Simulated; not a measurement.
# TiO (singlet): r2SCAN0, wB97M-V, B2PLYP, RKS PBE0 over a scan of the distance Ti1–O2, def2-SVP

Aim: run TiO (singlet) with these functionals over a scan of the distance Ti1–O2, and hold them against the top wave-function level at the same points.

Program: an electronic-structure code, Gaussian basis. Level of theory: def2-SVP, all electrons in the functionals, frozen cores in the correlation of double hybrids and RPA. These are calculated values, not measurements.

To be run: r2SCAN0, wB97M-V, B2PLYP, RKS PBE0, at 1.411 Å; 1.581 Å; 1.778 Å; 2.136 Å; 2.985 Å; 4.285 Å.

22 further runs of the same task are left out: 20 for a known fault of the program, 2 that didn't finish. Runs told in other sessions of the task aren't counted.

### 1 The geometry

The geometry derives from a PBE0/def2-TZVP stationary point (not a proven minimum). One bond is set to the value named and the two fragments are kept rigid.

2 atoms, charge 0, spin multiplicity 1.

Atoms are counted from 1 here; the program's logs count them from 0.

Bond lengths: Ti1–O2 1.581 Å.

No dispersion term is added; wB97M-V holds VV10 nonlocal correlation.

The geometry shown and the zero of energy belong to the point 1.581 Å. The yardstick, RCCSDTQ, and other wave-function levels (R restricted, U unrestricted, valence and pair active spaces) come from earlier runs.

### 2 r2SCAN0, 1.411 Å

Input file in.yaml:

```yaml
crystal:
  periodic: [false, false, false]
  atoms:
    - {symbol: Ti, position_ang: [0.000000, 0.000000, 0.000000]}
    - {symbol: O, position_ang: [0.000000, 0.000000, 1.411000]}
basis:
  gaussian: {orbitals: def2-SVP}
magnetization: {spin_polarized: true, initial_magnetization: 0}
hamiltonian: {xc: {name: r2SCAN0}}
```

Command:

```
$ dft run in.yaml --threads 1 --pin off --events-out ev --progress --plain --max-ram 2816MiB --backend cpu
```

Log:

```text
Functional definition: r2SCAN0
  name "r2SCAN0"
  cite "Bursch, Neugebauer, Ehlert & Grimme, J. Chem. Phys. 156, 134105 (2022) doi:10.1063/5.0086040"
  cite "Furness, Kaplan, Ning, Perdew & Sun, J. Phys. Chem. Lett. 11, 8208 (2020) doi:10.1021/acs.jpclett.0c02405"
  cite "Furness, Kaplan, Ning, Perdew & Sun, J. Phys. Chem. Lett. 11, 9248 (2020) doi:10.1021/acs.jpclett.0c03077"
  parent r2scan
  parameter a = 0.25
  parameter k0 = 0.174
  parameter k1 = 0.065
  parameter a1 = 4.9479
  exchange = (1 - a)*r2scan_x(k0 = k0, k1 = k1, a1 = a1) + a*exact_x
  correlation = r2scan_c
480 factors; integrals over basis functions are off by at most 8.8e-4 eV
mean field evaluation 1: about -25143.1789 eV, gradient 4.7e1 eV
mean field evaluation 2: about -24987.3395 eV, gradient 2.0e2 eV
mean field evaluation 4: about -25151.1642 eV, gradient 4.5e0 eV
mean field evaluation 8: about -25151.3000 eV, gradient 5.0e-1 eV
mean field evaluation 16: about -25151.5094 eV, gradient 2.2e-1 eV
mean field evaluation 32: about -25152.4179 eV, gradient 2.0e-5 eV
mean field evaluation 64: about -25152.2667 eV, gradient 1.7e0 eV
mean field -25152.41792092 eV, -924.3343096727 hartree, gradient 2.9e-6 eV, S^2 1.002433; 7 other end points of the search recorded, 0 dependent functions left out
reference -25152.41794726 eV, -924.3343106404 hartree; 15, 15 occupied and 30, 30 virtual orbitals, 480 factors
Total energy: -25152.41794726 eV, -924.3343106404 hartree
```

It took 12 s on 1 thread of AMD EPYC 7R13, shared host.

From the report: ⟨S²⟩ of the determinant 1.002 (pure singlet: 0.00). The determinant of r2SCAN0 (⟨S²⟩ 1.00) is far from a pure spin state, so its energy mixes those of several spin states; that is harmless only where they are near-degenerate.

### 3 r2SCAN0, 1.581 Å

Edit in.yaml of step 2 so:

```diff
@@ -4,3 +4,3 @@
     - {symbol: Ti, position_ang: [0.000000, 0.000000, 0.000000]}
-    - {symbol: O, position_ang: [0.000000, 0.000000, 1.411000]}
+    - {symbol: O, position_ang: [0.000000, 0.000000, 1.581349]}
 basis:
```

The command is unchanged.

Log (excerpt; [...] marks lines left out):

```text
Functional definition: r2SCAN0
  name "r2SCAN0"
  cite "Bursch, Neugebauer, Ehlert & Grimme, J. Chem. Phys. 156, 134105 (2022) doi:10.1063/5.0086040"
  cite "Furness, Kaplan, Ning, Perdew & Sun, J. Phys. Chem. Lett. 11, 8208 (2020) doi:10.1021/acs.jpclett.0c02405"
  cite "Furness, Kaplan, Ning, Perdew & Sun, J. Phys. Chem. Lett. 11, 9248 (2020) doi:10.1021/acs.jpclett.0c03077"
  parent r2scan
[...]
478 factors; integrals over basis functions are off by at most 1.3e-3 eV
[...]
mean field -25153.56349672 eV, -924.3764088068 hartree, gradient 3.8e-5 eV, S^2 1.005042; 4 other end points of the search recorded, 0 dependent functions left out
reference -25153.56352535 eV, -924.3764098590 hartree; 15, 15 occupied and 30, 30 virtual orbitals, 478 factors
Total energy: -25153.56352535 eV, -924.3764098590 hartree
```

Wall time 6.5 s (1 thread of AMD EPYC 7R13, shared host).

From the report: ⟨S²⟩ of the determinant 1.005 (pure singlet: 0.00). The determinant of r2SCAN0 (⟨S²⟩ 1.01) is far from a pure spin state, so its energy mixes those of several spin states; that is harmless only where they are near-degenerate.

### 4 r2SCAN0, 1.778 Å

Edit in.yaml of step 3 so:

```diff
@@ -4,3 +4,3 @@
     - {symbol: Ti, position_ang: [0.000000, 0.000000, 0.000000]}
-    - {symbol: O, position_ang: [0.000000, 0.000000, 1.581349]}
+    - {symbol: O, position_ang: [0.000000, 0.000000, 1.778000]}
 basis:
```

Same command.

Log (excerpt; [...] marks lines left out):

```text
Functional definition: r2SCAN0
  name "r2SCAN0"
  cite "Bursch, Neugebauer, Ehlert & Grimme, J. Chem. Phys. 156, 134105 (2022) doi:10.1063/5.0086040"
  cite "Furness, Kaplan, Ning, Perdew & Sun, J. Phys. Chem. Lett. 11, 8208 (2020) doi:10.1021/acs.jpclett.0c02405"
  cite "Furness, Kaplan, Ning, Perdew & Sun, J. Phys. Chem. Lett. 11, 9248 (2020) doi:10.1021/acs.jpclett.0c03077"
  parent r2scan
[...]
478 factors; integrals over basis functions are off by at most 1.3e-3 eV
[...]
mean field -25152.76644650 eV, -924.3471177513 hartree, gradient 2.5e-5 eV, S^2 1.025693; 7 other end points of the search recorded, 0 dependent functions left out
reference -25152.76647964 eV, -924.3471189693 hartree; 15, 15 occupied and 30, 30 virtual orbitals, 478 factors
Total energy: -25152.76647964 eV, -924.3471189693 hartree
```

Run time: 8.5 s. Hardware: 1 thread of AMD EPYC 7R13, shared host.

From the report: ⟨S²⟩ of the determinant 1.026 (pure singlet: 0.00). The determinant of r2SCAN0 (⟨S²⟩ 1.03) is far from a pure spin state, so its energy mixes those of several spin states; that is harmless only where they are near-degenerate.

From 1.581 Å: +18.4 kcal/mol.

### 5 r2SCAN0, 2.136 Å

Edit in.yaml of step 4 so:

```diff
@@ -4,3 +4,3 @@
     - {symbol: Ti, position_ang: [0.000000, 0.000000, 0.000000]}
-    - {symbol: O, position_ang: [0.000000, 0.000000, 1.778000]}
+    - {symbol: O, position_ang: [0.000000, 0.000000, 2.136000]}
 basis:
```

Launched as before.

Log (excerpt; [...] marks lines left out):

```text
Functional definition: r2SCAN0
  name "r2SCAN0"
  cite "Bursch, Neugebauer, Ehlert & Grimme, J. Chem. Phys. 156, 134105 (2022) doi:10.1063/5.0086040"
  cite "Furness, Kaplan, Ning, Perdew & Sun, J. Phys. Chem. Lett. 11, 8208 (2020) doi:10.1021/acs.jpclett.0c02405"
  cite "Furness, Kaplan, Ning, Perdew & Sun, J. Phys. Chem. Lett. 11, 9248 (2020) doi:10.1021/acs.jpclett.0c03077"
  parent r2scan
[...]
476 factors; integrals over basis functions are off by at most 9.5e-4 eV
[...]
mean field -25150.55728256 eV, -924.2659324741 hartree, gradient 5.3e-6 eV, S^2 1.880168; 18 other end points of the search recorded, 0 dependent functions left out
reference -25150.55732076 eV, -924.2659338780 hartree; 15, 15 occupied and 30, 30 virtual orbitals, 476 factors
Total energy: -25150.55732076 eV, -924.2659338780 hartree
```

It took 39 s on 1 thread of AMD EPYC 7R13, shared host.

From the report: ⟨S²⟩ of the determinant 1.880 (pure singlet: 0.00). The determinant of r2SCAN0 (⟨S²⟩ 1.88) is far from a pure spin state, so its energy mixes those of several spin states; that is harmless only where they are near-degenerate.

From 1.581 Å: +69.3 kcal/mol.

### 6 r2SCAN0, 2.985 Å

Edit in.yaml of step 5 so:

```diff
@@ -4,3 +4,3 @@
     - {symbol: Ti, position_ang: [0.000000, 0.000000, 0.000000]}
-    - {symbol: O, position_ang: [0.000000, 0.000000, 2.136000]}
+    - {symbol: O, position_ang: [0.000000, 0.000000, 2.985000]}
 basis:
```

The command is unchanged.

Log (excerpt; [...] marks lines left out):

```text
Functional definition: r2SCAN0
  name "r2SCAN0"
  cite "Bursch, Neugebauer, Ehlert & Grimme, J. Chem. Phys. 156, 134105 (2022) doi:10.1063/5.0086040"
  cite "Furness, Kaplan, Ning, Perdew & Sun, J. Phys. Chem. Lett. 11, 8208 (2020) doi:10.1021/acs.jpclett.0c02405"
  cite "Furness, Kaplan, Ning, Perdew & Sun, J. Phys. Chem. Lett. 11, 9248 (2020) doi:10.1021/acs.jpclett.0c03077"
  parent r2scan
[...]
478 factors; integrals over basis functions are off by at most 4.8e-4 eV
[...]
mean field -25148.07669550 eV, -924.1747725809 hartree, gradient 1.8e-6 eV, S^2 2.167839; 12 other end points of the search recorded, 0 dependent functions left out
reference -25148.07672143 eV, -924.1747735339 hartree; 15, 15 occupied and 30, 30 virtual orbitals, 478 factors
Total energy: -25148.07672143 eV, -924.1747735339 hartree
```

Wall time 81 s (1 thread of AMD EPYC 7R13, shared host).

From the report: ⟨S²⟩ of the determinant 2.168 (pure singlet: 0.00). The determinant of r2SCAN0 (⟨S²⟩ 2.17) is far from a pure spin state, so its energy mixes those of several spin states; that is harmless only where they are near-degenerate.

From 1.581 Å: +126.5 kcal/mol.

### 7 r2SCAN0, 4.285 Å

Edit in.yaml of step 6 so:

```diff
@@ -4,3 +4,3 @@
     - {symbol: Ti, position_ang: [0.000000, 0.000000, 0.000000]}
-    - {symbol: O, position_ang: [0.000000, 0.000000, 2.985000]}
+    - {symbol: O, position_ang: [0.000000, 0.000000, 4.285000]}
 basis:
```

Launched as before.

Log (excerpt; [...] marks lines left out):

```text
Functional definition: r2SCAN0
  name "r2SCAN0"
  cite "Bursch, Neugebauer, Ehlert & Grimme, J. Chem. Phys. 156, 134105 (2022) doi:10.1063/5.0086040"
  cite "Furness, Kaplan, Ning, Perdew & Sun, J. Phys. Chem. Lett. 11, 8208 (2020) doi:10.1021/acs.jpclett.0c02405"
  cite "Furness, Kaplan, Ning, Perdew & Sun, J. Phys. Chem. Lett. 11, 9248 (2020) doi:10.1021/acs.jpclett.0c03077"
  parent r2scan
[...]
477 factors; integrals over basis functions are off by at most 2.2e-4 eV
[...]
mean field -25147.35953685 eV, -924.1484174868 hartree, gradient 9.3e-6 eV, S^2 2.012297; 36 other end points of the search recorded, 0 dependent functions left out
reference -25147.35956551 eV, -924.1484185400 hartree; 15, 15 occupied and 30, 30 virtual orbitals, 477 factors
Total energy: -25147.35956551 eV, -924.1484185400 hartree
```

It took 7.4 min on 1 thread of AMD EPYC 7R13, shared host.

From the report: ⟨S²⟩ of the determinant 2.012 (pure singlet: 0.00). The determinant of r2SCAN0 (⟨S²⟩ 2.01) is far from a pure spin state, so its energy mixes those of several spin states; that is harmless only where they are near-degenerate.

From 1.581 Å: +143.1 kcal/mol.

### 8 wB97M-V, 1.411 Å

Input file in.yaml:

```yaml
crystal:
  periodic: [false, false, false]
  atoms:
    - {symbol: Ti, position_ang: [0.000000, 0.000000, 0.000000]}
    - {symbol: O, position_ang: [0.000000, 0.000000, 1.411000]}
basis:
  gaussian: {orbitals: def2-SVP}
magnetization: {spin_polarized: true, initial_magnetization: 0}
hamiltonian: {xc: {name: wB97M-V}}
output: {forces: true, orbitals: {seedname: orbitals}}
```

Launched as before.

Log (excerpt; [...] marks lines left out):

```text
Functional definition: wB97M-V
  name "wB97M-V"
  cite "Mardirossian & Head-Gordon, J. Chem. Phys. 144, 214110 (2016) doi:10.1063/1.4952647"
  cite "Becke, J. Chem. Phys. 107, 8554 (1997) doi:10.1063/1.475007"
  cite "Vydrov & Van Voorhis, J. Chem. Phys. 133, 244103 (2010) doi:10.1063/1.3521275"
  # Of w^i u^j: cxij and so on, Table III.
[...]
  gx(w, u) = 1 - cx + cx01*u + cx10*w
  gss(w, u) = css00 + css04*u^4 + css10*w + css20*w^2 + css43*w^4*u^3
  gos(w, u) = cos00 + cos10*w + (cos20 + cos21*u)*w^2 + (cos60 + cos61*u)*w^6
[...]
      + integral(e_c_pw_mod_opposite_spin*gos(b97_w_opposite, b97_u_opposite)) + vv10(b, c)
480 factors; integrals over basis functions are off by at most 8.8e-4 eV
88 factors; integrals over basis functions are off by at most 3.6e-4 eV
[...]
mean field -25153.16590248 eV, -924.3617974879 hartree, gradient 1.4e-5 eV, S^2 1.001991; 3 other end points of the search recorded, 0 dependent functions left out
[...]
reference -25153.16594136 eV, -924.3617989168 hartree; 15, 15 occupied and 30, 30 virtual orbitals, 480 factors
Total energy: -25153.16594136 eV, -924.3617989168 hartree
Atom 0 at     0.000000     0.000000     0.000000 Å, force    -0.000000    -0.000000   -15.159666 eV/Å
Atom 1 at     0.000000     0.000000     1.411000 Å, force     0.000000     0.000000    15.159666 eV/Å
Dipole moment:     0.000000     0.000000    -0.377170 e Å
```

Wall time 18 s (1 thread of AMD EPYC 7R13, shared host); peak memory 0.29 GiB.

From the report: ⟨S²⟩ of the determinant 1.002 (pure singlet: 0.00). The determinant of wB97M-V (⟨S²⟩ 1.00) is far from a pure spin state, so its energy mixes those of several spin states; that is harmless only where they are near-degenerate.

### 9 wB97M-V, 1.581 Å

Input file in.yaml:

```yaml
crystal:
  periodic: [false, false, false]
  atoms:
    - {symbol: Ti, position_ang: [0.000000, 0.000000, 0.000000]}
    - {symbol: O, position_ang: [0.000000, 0.000000, 1.581349]}
basis:
  gaussian: {orbitals: def2-SVP}
magnetization: {spin_polarized: true, initial_magnetization: 0}
hamiltonian: {xc: {name: wB97M-V}}
output: {orbitals: {seedname: orbitals}}
```

Launched as before.

Log (excerpt; [...] marks lines left out):

```text
Functional definition: wB97M-V
  name "wB97M-V"
  cite "Mardirossian & Head-Gordon, J. Chem. Phys. 144, 214110 (2016) doi:10.1063/1.4952647"
  cite "Becke, J. Chem. Phys. 107, 8554 (1997) doi:10.1063/1.475007"
  cite "Vydrov & Van Voorhis, J. Chem. Phys. 133, 244103 (2010) doi:10.1063/1.3521275"
  # Of w^i u^j: cxij and so on, Table III.
[...]
  gx(w, u) = 1 - cx + cx01*u + cx10*w
  gss(w, u) = css00 + css04*u^4 + css10*w + css20*w^2 + css43*w^4*u^3
  gos(w, u) = cos00 + cos10*w + (cos20 + cos21*u)*w^2 + (cos60 + cos61*u)*w^6
[...]
      + integral(e_c_pw_mod_opposite_spin*gos(b97_w_opposite, b97_u_opposite)) + vv10(b, c)
478 factors; integrals over basis functions are off by at most 1.3e-3 eV
88 factors; integrals over basis functions are off by at most 3.6e-4 eV
[...]
mean field -25154.32290784 eV, -924.4043166506 hartree, gradient 2.2e-5 eV, S^2 1.004191; 4 other end points of the search recorded, 0 dependent functions left out
reference -25154.32295071 eV, -924.4043182262 hartree; 15, 15 occupied and 30, 30 virtual orbitals, 478 factors
Total energy: -25154.32295071 eV, -924.4043182262 hartree
```

Run time: 12 s. Hardware: 1 thread of AMD EPYC 7R13, shared host; peak memory 0.28 GiB.

From the report: ⟨S²⟩ of the determinant 1.004 (pure singlet: 0.00). The determinant of wB97M-V (⟨S²⟩ 1.00) is far from a pure spin state, so its energy mixes those of several spin states; that is harmless only where they are near-degenerate.

### 10 wB97M-V, 1.778 Å

Edit in.yaml of step 9 so:

```diff
@@ -4,3 +4,3 @@
     - {symbol: Ti, position_ang: [0.000000, 0.000000, 0.000000]}
-    - {symbol: O, position_ang: [0.000000, 0.000000, 1.581349]}
+    - {symbol: O, position_ang: [0.000000, 0.000000, 1.778000]}
 basis:
```

The command is unchanged.

Log (excerpt; [...] marks lines left out):

```text
Functional definition: wB97M-V
  name "wB97M-V"
  cite "Mardirossian & Head-Gordon, J. Chem. Phys. 144, 214110 (2016) doi:10.1063/1.4952647"
  cite "Becke, J. Chem. Phys. 107, 8554 (1997) doi:10.1063/1.475007"
  cite "Vydrov & Van Voorhis, J. Chem. Phys. 133, 244103 (2010) doi:10.1063/1.3521275"
  # Of w^i u^j: cxij and so on, Table III.
[...]
  gx(w, u) = 1 - cx + cx01*u + cx10*w
  gss(w, u) = css00 + css04*u^4 + css10*w + css20*w^2 + css43*w^4*u^3
  gos(w, u) = cos00 + cos10*w + (cos20 + cos21*u)*w^2 + (cos60 + cos61*u)*w^6
[...]
      + integral(e_c_pw_mod_opposite_spin*gos(b97_w_opposite, b97_u_opposite)) + vv10(b, c)
478 factors; integrals over basis functions are off by at most 1.3e-3 eV
88 factors; integrals over basis functions are off by at most 3.6e-4 eV
[...]
mean field -25153.52544566 eV, -924.3750104559 hartree, gradient 1.6e-5 eV, S^2 1.015836; 5 other end points of the search recorded, 0 dependent functions left out
reference -25153.52549025 eV, -924.3750120948 hartree; 15, 15 occupied and 30, 30 virtual orbitals, 478 factors
Total energy: -25153.52549025 eV, -924.3750120948 hartree
```

Run time: 22 s. Hardware: 1 thread of AMD EPYC 7R13, shared host; peak memory 0.29 GiB.

From the report: ⟨S²⟩ of the determinant 1.016 (pure singlet: 0.00). The determinant of wB97M-V (⟨S²⟩ 1.02) is far from a pure spin state, so its energy mixes those of several spin states; that is harmless only where they are near-degenerate.

From 1.581 Å: +18.4 kcal/mol.

### 11 wB97M-V, 2.136 Å

Input file in.yaml:

```yaml
crystal:
  periodic: [false, false, false]
  atoms:
    - {symbol: Ti, position_ang: [0.000000, 0.000000, 0.000000]}
    - {symbol: O, position_ang: [0.000000, 0.000000, 2.136000]}
basis:
  gaussian: {orbitals: def2-SVP}
magnetization: {spin_polarized: true, initial_magnetization: 0}
hamiltonian: {xc: {name: wB97M-V}}
output: {forces: true, orbitals: {seedname: orbitals}}
```

Same command.

Log (excerpt; [...] marks lines left out):

```text
Functional definition: wB97M-V
  name "wB97M-V"
  cite "Mardirossian & Head-Gordon, J. Chem. Phys. 144, 214110 (2016) doi:10.1063/1.4952647"
  cite "Becke, J. Chem. Phys. 107, 8554 (1997) doi:10.1063/1.475007"
  cite "Vydrov & Van Voorhis, J. Chem. Phys. 133, 244103 (2010) doi:10.1063/1.3521275"
  # Of w^i u^j: cxij and so on, Table III.
[...]
  gx(w, u) = 1 - cx + cx01*u + cx10*w
  gss(w, u) = css00 + css04*u^4 + css10*w + css20*w^2 + css43*w^4*u^3
  gos(w, u) = cos00 + cos10*w + (cos20 + cos21*u)*w^2 + (cos60 + cos61*u)*w^6
[...]
      + integral(e_c_pw_mod_opposite_spin*gos(b97_w_opposite, b97_u_opposite)) + vv10(b, c)
476 factors; integrals over basis functions are off by at most 9.5e-4 eV
88 factors; integrals over basis functions are off by at most 3.6e-4 eV
[...]
mean field -25151.06586175 eV, -924.2846224145 hartree, gradient 1.0e-6 eV, S^2 1.839349; 21 other end points of the search recorded, 0 dependent functions left out
[...]
reference -25151.06590389 eV, -924.2846239633 hartree; 15, 15 occupied and 30, 30 virtual orbitals, 476 factors
Total energy: -25151.06590389 eV, -924.2846239633 hartree
Atom 0 at     0.000000     0.000000     0.000000 Å, force     0.000000     0.000000     4.292930 eV/Å
Atom 1 at     0.000000     0.000000     2.136000 Å, force    -0.000000     0.000000    -4.292930 eV/Å
Dipole moment:     0.000000    -0.000000    -0.881567 e Å
```

Wall time 93 s (1 thread of AMD EPYC 7R13, shared host); peak memory 0.3 GiB.

From the report: ⟨S²⟩ of the determinant 1.839 (pure singlet: 0.00). The determinant of wB97M-V (⟨S²⟩ 1.84) is far from a pure spin state, so its energy mixes those of several spin states; that is harmless only where they are near-degenerate.

From 1.581 Å: +75.1 kcal/mol.

### 12 wB97M-V, 2.985 Å

Edit in.yaml of step 11 so:

```diff
@@ -4,3 +4,3 @@
     - {symbol: Ti, position_ang: [0.000000, 0.000000, 0.000000]}
-    - {symbol: O, position_ang: [0.000000, 0.000000, 2.136000]}
+    - {symbol: O, position_ang: [0.000000, 0.000000, 2.985000]}
 basis:
```

Launched as before.

Log (excerpt; [...] marks lines left out):

```text
Functional definition: wB97M-V
  name "wB97M-V"
  cite "Mardirossian & Head-Gordon, J. Chem. Phys. 144, 214110 (2016) doi:10.1063/1.4952647"
  cite "Becke, J. Chem. Phys. 107, 8554 (1997) doi:10.1063/1.475007"
  cite "Vydrov & Van Voorhis, J. Chem. Phys. 133, 244103 (2010) doi:10.1063/1.3521275"
  # Of w^i u^j: cxij and so on, Table III.
[...]
  gx(w, u) = 1 - cx + cx01*u + cx10*w
  gss(w, u) = css00 + css04*u^4 + css10*w + css20*w^2 + css43*w^4*u^3
  gos(w, u) = cos00 + cos10*w + (cos20 + cos21*u)*w^2 + (cos60 + cos61*u)*w^6
[...]
      + integral(e_c_pw_mod_opposite_spin*gos(b97_w_opposite, b97_u_opposite)) + vv10(b, c)
478 factors; integrals over basis functions are off by at most 4.8e-4 eV
87 factors; integrals over basis functions are off by at most 3.6e-4 eV
[...]
mean field -25148.52641657 eV, -924.1912995257 hartree, gradient 3.0e-9 eV, S^2 2.086013; 12 other end points of the search recorded, 0 dependent functions left out
[...]
reference -25148.52646956 eV, -924.1913014727 hartree; 15, 15 occupied and 30, 30 virtual orbitals, 478 factors
Total energy: -25148.52646956 eV, -924.1913014727 hartree
Atom 0 at     0.000000     0.000000     0.000000 Å, force    -0.000000     0.000000     1.561637 eV/Å
Atom 1 at     0.000000     0.000000     2.985000 Å, force     0.000000    -0.000000    -1.561637 eV/Å
Dipole moment:     0.003054    -0.000396    -0.899201 e Å
```

Run time: 3.6 min. Hardware: 1 thread of AMD EPYC 7R13, shared host; peak memory 0.3 GiB.

From the report: ⟨S²⟩ of the determinant 2.086 (pure singlet: 0.00). The determinant of wB97M-V (⟨S²⟩ 2.09) is far from a pure spin state, so its energy mixes those of several spin states; that is harmless only where they are near-degenerate.

From 1.581 Å: +133.7 kcal/mol.

[end of part 1 of 2]
